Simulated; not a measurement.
# CH5SeSi radical: one molecule under many settings, part 2 of 2

Gaussian basis; the settings change from run to run.

## 6. HF/aug-pcseg-2

This run has atoms shaken by 0.15 Å, a point charge of 1.00 e beside it.

File in.yaml:

```yaml
crystal:
  periodic: [false, false, false]
  atoms:
    - {symbol: C, position_ang: [-0.678119, 0.731953, -0.257872]}
    - {symbol: Si, position_ang: [0.644198, -0.478290, 0.163328]}
    - {symbol: Se, position_ang: [1.673059, -0.718019, 1.862902]}
    - {symbol: H, position_ang: [-1.060725, 0.993575, -1.203662]}
    - {symbol: H, position_ang: [-0.087543, 1.839299, -0.278395]}
    - {symbol: H, position_ang: [-1.442707, 0.820152, 0.496430]}
    - {symbol: H, position_ang: [1.369337, -0.657058, -0.866245]}
    - {symbol: H, position_ang: [-0.332374, -1.905431, -0.457903]}
basis:
  gaussian: {orbitals: aug-pcseg-2, point_charges: [{charge: 1.00, position_ang: [5.472, -0.891, -0.725]}]}
magnetization: {spin_polarized: true, initial_magnetization: 1}
hamiltonian: {xc: {name: HF}}
output: {forces: true}
```

Launch:

```sh
$ dft run in.yaml --threads 4 --pin off --events-out ev --progress --plain --max-ram 10444MiB
```

Output, cut to the lines that bear on the results:

```text
Functional definition: HF
  name "HF"
  cite "Fock, Z. Phys. 61, 126 (1930) doi:10.1007/BF01340294"
  parent pbe
[...]
1530 factors; their error is unknown
[...]
mean field -74273.47342582 eV, -2729.4998040305 hartree, gradient 5.9e-6 eV, S^2 0.841133; 3 other end points of the search recorded, 0 dependent functions left out
[...]
reference -74273.47342582 eV, -2729.4998040305 hartree; 30, 29 occupied and 240, 241 virtual orbitals, 1530 factors
Total energy: -74273.47342582 eV, -2729.4998040305 hartree
Atom 0 at    -0.678119     0.731953    -0.257872 Å, force     2.222723     5.188810     1.402390 eV/Å
Atom 1 at     0.644198    -0.478290     0.163328 Å, force    -7.769564    -1.007416    -2.731942 eV/Å
Atom 2 at     1.673059    -0.718019     1.862902 Å, force     2.524424    -0.668678     4.971757 eV/Å
Atom 3 at    -1.060725     0.993575    -1.203662 Å, force    -0.683898    -1.576360    -1.374117 eV/Å
Atom 4 at    -0.087543     1.839299    -0.278395 Å, force    -1.267303    -2.653362     1.101640 eV/Å
Atom 5 at    -1.442707     0.820152     0.496430 Å, force    -0.132063     0.078350     0.016479 eV/Å
Atom 6 at     1.369337    -0.657058    -0.866245 Å, force     4.053778    -0.282332    -4.966534 eV/Å
Atom 7 at    -0.332374    -1.905431    -0.457903 Å, force     1.179682     0.955117     1.512527 eV/Å
Dipole moment:    -0.407109     0.299780    -0.000448 e Å
```

It took 32 s on 4 threads of Arm Neoverse V1, shared host; peak memory 1.3 GiB.

Largest force 8.297 eV/Å, dipole 2.43 D, ⟨S²⟩ 0.841.

## 7. PBE0/def2-mTZVP

This run has atoms shaken by 0.15 Å, D4 dispersion, high accuracy, the search for lower states set to light.

File in.yaml:

```yaml
crystal:
  periodic: [false, false, false]
  atoms:
    - {symbol: C, position_ang: [-0.701661, 0.761170, -0.364597]}
    - {symbol: Si, position_ang: [0.507185, -0.796106, 0.050938]}
    - {symbol: Se, position_ang: [1.364868, -0.571554, 1.916306]}
    - {symbol: H, position_ang: [-1.402180, 0.845084, -1.170551]}
    - {symbol: H, position_ang: [-0.089693, 1.579791, -0.337687]}
    - {symbol: H, position_ang: [-1.560321, 1.086677, 0.603010]}
    - {symbol: H, position_ang: [1.357498, -0.676733, -0.864480]}
    - {symbol: H, position_ang: [-0.329951, -1.795075, -0.086716]}
basis:
  gaussian: {orbitals: def2-mTZVP}
magnetization: {spin_polarized: true, initial_magnetization: 1}
hamiltonian: {xc: {name: PBE0}, dispersion: d4}
accuracy: high
scf: {lower_state_search: light}
output: {forces: true}
```

Launched as before.

Output, cut to the lines that bear on the results:

```text
Functional definition: PBE0
  name "PBE0"
  cite "Adamo & Barone, J. Chem. Phys. 110, 6158 (1999) doi:10.1063/1.478522"
  cite "Perdew, Burke & Ernzerhof, Phys. Rev. Lett. 77, 3865 (1996) doi:10.1103/PhysRevLett.77.3865"
  parent pbe
[...]
1780 factors; integrals over basis functions are off by at most 6.5e-9 eV
[...]
mean field -74331.01073042 eV, -2731.6142609743 hartree, gradient 1.8e-8 eV, S^2 0.753430; 2 other end points of the search recorded, 0 dependent functions left out
[...]
reference -74331.01073313 eV, -2731.6142610739 hartree; 30, 29 occupied and 62, 63 virtual orbitals, 1780 factors
Total energy: -74331.15064156 eV, -2731.6194026138 hartree
Atom 0 at    -0.701661     0.761170    -0.364597 Å, force    -3.016538    -1.061505     4.399777 eV/Å
Atom 1 at     0.507185    -0.796106     0.050938 Å, force    -5.570925     3.899316     1.241453 eV/Å
Atom 2 at     1.364868    -0.571554     1.916306 Å, force     1.703140     0.510040     3.634064 eV/Å
Atom 3 at    -1.402180     0.845084    -1.170551 Å, force     0.080282    -0.689147    -1.009867 eV/Å
Atom 4 at    -0.089693     1.579791    -0.337687 Å, force     1.663846     2.405724    -0.233123 eV/Å
Atom 5 at    -1.560321     1.086677     0.603010 Å, force     2.681638    -1.341831    -2.401301 eV/Å
Atom 6 at     1.357498    -0.676733    -0.864480 Å, force     5.042688     0.302821    -5.119208 eV/Å
Atom 7 at    -0.329951    -1.795075    -0.086716 Å, force    -2.584131    -4.025418    -0.511794 eV/Å
Dipole moment:     0.009720    -0.011281    -0.160808 e Å
```

Run time: 8 s. Hardware: 4 threads of Arm Neoverse V1, shared host; peak memory 0.5 GiB.

Largest force 7.192 eV/Å, dipole 0.78 D, ⟨S²⟩ 0.753.

## 8. r2SCANh/def2-TZVP

Options: the search for lower states set to full.

File in.yaml:

```yaml
crystal:
  periodic: [false, false, false]
  atoms:
    - {symbol: C, position_ang: [-0.627304, 0.789594, -0.201061]}
    - {symbol: Si, position_ang: [0.496803, -0.685244, -0.004239]}
    - {symbol: Se, position_ang: [1.544461, -0.774209, 2.009201]}
    - {symbol: H, position_ang: [-1.124034, 0.759399, -1.174924]}
    - {symbol: H, position_ang: [-0.058868, 1.719702, -0.135477]}
    - {symbol: H, position_ang: [-1.389849, 0.798866, 0.579971]}
    - {symbol: H, position_ang: [1.524523, -0.705177, -1.079499]}
    - {symbol: H, position_ang: [-0.273631, -1.960031, -0.049771]}
basis:
  gaussian: {orbitals: def2-TZVP}
magnetization: {spin_polarized: true, initial_magnetization: 1}
hamiltonian: {xc: {name: r2SCANh}}
scf: {lower_state_search: full}
```

The command is unchanged.

Output, cut to the lines that bear on the results:

```text
Functional definition: r2SCANh
  name "r2SCANh"
  cite "Bursch, Neugebauer, Ehlert & Grimme, J. Chem. Phys. 156, 134105 (2022) doi:10.1063/5.0086040"
  cite "Furness, Kaplan, Ning, Perdew & Sun, J. Phys. Chem. Lett. 11, 8208 (2020) doi:10.1021/acs.jpclett.0c02405"
  cite "Furness, Kaplan, Ning, Perdew & Sun, J. Phys. Chem. Lett. 11, 9248 (2020) doi:10.1021/acs.jpclett.0c03077"
  parent r2scan
[...]
1042 factors; their error is unknown
[...]
mean field -74344.71956938 eV, -2732.1180515138 hartree, gradient 9.8e-6 eV, S^2 0.755586; 7 other end points of the search recorded, 0 dependent functions left out
reference -74344.71958178 eV, -2732.1180519697 hartree; 30, 29 occupied and 116, 117 virtual orbitals, 1042 factors
Total energy: -74344.71958178 eV, -2732.1180519697 hartree
```

Run time: 32 s. Hardware: 4 threads of Arm Neoverse V1, shared host; peak memory 0.72 GiB.

⟨S²⟩ 0.756.

## 9. r2SCAN/def2-mTZVPP

Set apart from the defaults: a point charge of 2.00 e beside it, the search for lower states set to off.

in.yaml, as its differences from that of step 8:

```diff
@@ -12,5 +12,6 @@
 basis:
-  gaussian: {orbitals: def2-TZVP}
+  gaussian: {orbitals: def2-mTZVPP, point_charges: [{charge: 2.00, position_ang: [5.615, -0.075, -0.446]}]}
 magnetization: {spin_polarized: true, initial_magnetization: 1}
-hamiltonian: {xc: {name: r2SCANh}}
-scf: {lower_state_search: full}
+hamiltonian: {xc: {name: r2SCAN}}
+scf: {lower_state_search: off}
+output: {forces: true}
```

Same command.

Output, cut to the lines that bear on the results:

```text
Functional definition: r2SCAN
  name "r2SCAN"
  cite "Furness, Kaplan, Ning, Perdew & Sun, J. Phys. Chem. Lett. 11, 8208 (2020) doi:10.1021/acs.jpclett.0c02405"
  cite "Furness, Kaplan, Ning, Perdew & Sun, J. Phys. Chem. Lett. 11, 9248 (2020) doi:10.1021/acs.jpclett.0c03077"
  parent r2scan
[...]
1088 factors; their error is unknown
[...]
mean field -74345.14347183 eV, -2732.1336296414 hartree, gradient 3.5e-6 eV, S^2 0.754060; 0 other end points of the search recorded, 0 dependent functions left out
[...]
reference -74345.14348447 eV, -2732.1336301061 hartree; 30, 29 occupied and 77, 78 virtual orbitals, 1088 factors
Total energy: -74345.14348447 eV, -2732.1336301061 hartree
Atom 0 at    -0.627304     0.789594    -0.201061 Å, force     0.203390     0.133646     0.148347 eV/Å
Atom 1 at     0.496803    -0.685244    -0.004239 Å, force    -0.605128    -0.232309    -0.167213 eV/Å
Atom 2 at     1.544461    -0.774209     2.009201 Å, force     0.420331     0.156264     0.091716 eV/Å
Atom 3 at    -1.124034     0.759399    -1.174924 Å, force     0.020061    -0.080927    -0.017121 eV/Å
Atom 4 at    -0.058868     1.719702    -0.135477 Å, force    -0.076249     0.090725    -0.004366 eV/Å
Atom 5 at    -1.389849     0.798866     0.579971 Å, force    -0.020950    -0.016540     0.009613 eV/Å
Atom 6 at     1.524523    -0.705177    -1.079499 Å, force     0.199593     0.027613    -0.178974 eV/Å
Atom 7 at    -0.273631    -1.960031    -0.049771 Å, force     0.186286     0.019751    -0.057855 eV/Å
Dipole moment:    -0.766156     0.181399    -0.196633 e Å
Checks for a lower state left out: stability, starts, cluster_reference, orbital_swaps, neighbouring_geometries, increment
```

Wall time 2.8 s (4 threads of Arm Neoverse V1, shared host).

Largest force 0.669 eV/Å, dipole 3.90 D, ⟨S²⟩ 0.754.

## 10. wB97X-V/def2-SVP

Options: charge -1, multiplicity 1, finite nuclei, the search for lower states set to light.

in.yaml, as its differences from that of step 9:

```diff
@@ -12,6 +12,5 @@
 basis:
-  gaussian: {orbitals: def2-mTZVPP, point_charges: [{charge: 2.00, position_ang: [5.615, -0.075, -0.446]}]}
-magnetization: {spin_polarized: true, initial_magnetization: 1}
-hamiltonian: {xc: {name: r2SCAN}}
-scf: {lower_state_search: off}
-output: {forces: true}
+  gaussian: {orbitals: def2-SVP, nuclear_model: gaussian}
+total_charge: -1
+hamiltonian: {xc: {name: wB97X-V}}
+scf: {lower_state_search: light}
```

The command is unchanged.

Output, cut to the lines that bear on the results:

```text
Functional definition: wB97X-V
  name "wB97X-V"
  cite "Mardirossian & Head-Gordon, Phys. Chem. Chem. Phys. 16, 9904 (2014) doi:10.1039/C3CP54374A"
  cite "Becke, J. Chem. Phys. 107, 8554 (1997) doi:10.1063/1.475007"
  cite "Vydrov & Van Voorhis, J. Chem. Phys. 133, 244103 (2010) doi:10.1063/1.3521275"
[...]
      + integral(e_c_pw_opposite_spin*poly(b97_u_opposite, cos0, cos1)) + vv10(b, c)
878 factors; integrals over basis functions are off by at most 1.4e-3 eV
252 factors; integrals over basis functions are off by at most 8.0e-6 eV
[...]
mean field -74328.70629386 eV, -2731.5295744929 hartree, gradient 3.7e-5 eV, S^2 0.000000; 0 other end points of the search recorded, 0 dependent functions left out
reference -74328.70629228 eV, -2731.5295744347 hartree; 30, 30 occupied and 59, 59 virtual orbitals, 878 factors
Total energy: -74328.70629228 eV, -2731.5295744347 hartree
```

It took 2.8 s on 4 threads of Arm Neoverse V1, shared host.

## 11. All runs side by side

```csv
level,charge,multiplicity,geometry,functions,energy (eV),time
PBE-QIDH/x2c-TZVPPall,-1,1,"relaxed, point charge",191,-75108.722,1.3 s
wB97X-V/6-31G*,0,2,relaxed,79,-74329.889,13 s
BHLYP/6-31G*,-1,1,"shaken, point charge",79,-74338.608,1.2 s
PBE0/def2-TZVPP,0,2,relaxed,191,-74334.323,15 s
HF/aug-pcseg-2,0,2,"shaken, point charge",270,-74273.473,32 s
PBE0/def2-mTZVP,0,2,shaken,92,-74331.151,8 s
r2SCANh/def2-TZVP,0,2,relaxed,146,-74344.720,32 s
r2SCAN/def2-mTZVPP,0,2,"relaxed, point charge",107,-74345.143,2.8 s
wB97X-V/def2-SVP,-1,1,relaxed,89,-74328.706,2.8 s
```

## 12. What came out

The summary covers parts 1 to 2.

| quantity | value |
| --- | --- |
| runs | 9 |
| quickest | BHLYP/6-31G*, 1.2 s |
| slowest | HF/aug-pcseg-2, 32 s |
| spread of total energies, same state and geometry | 14.8 eV |
| dipole, same state and geometry | 1.63 to 1.90 D |

What this shows: Run time spans a factor of 26, from BHLYP/6-31G* to HF/aug-pcseg-2. The jobs differ in tasks and options as well as level. At the PBE0-D4/def2-TZVP geometry and in the same state, the sound runs without point charges leave forces up to 0.28 eV/Å (wB97X-V/6-31G*), against 7.2 eV/Å where the atoms were moved.
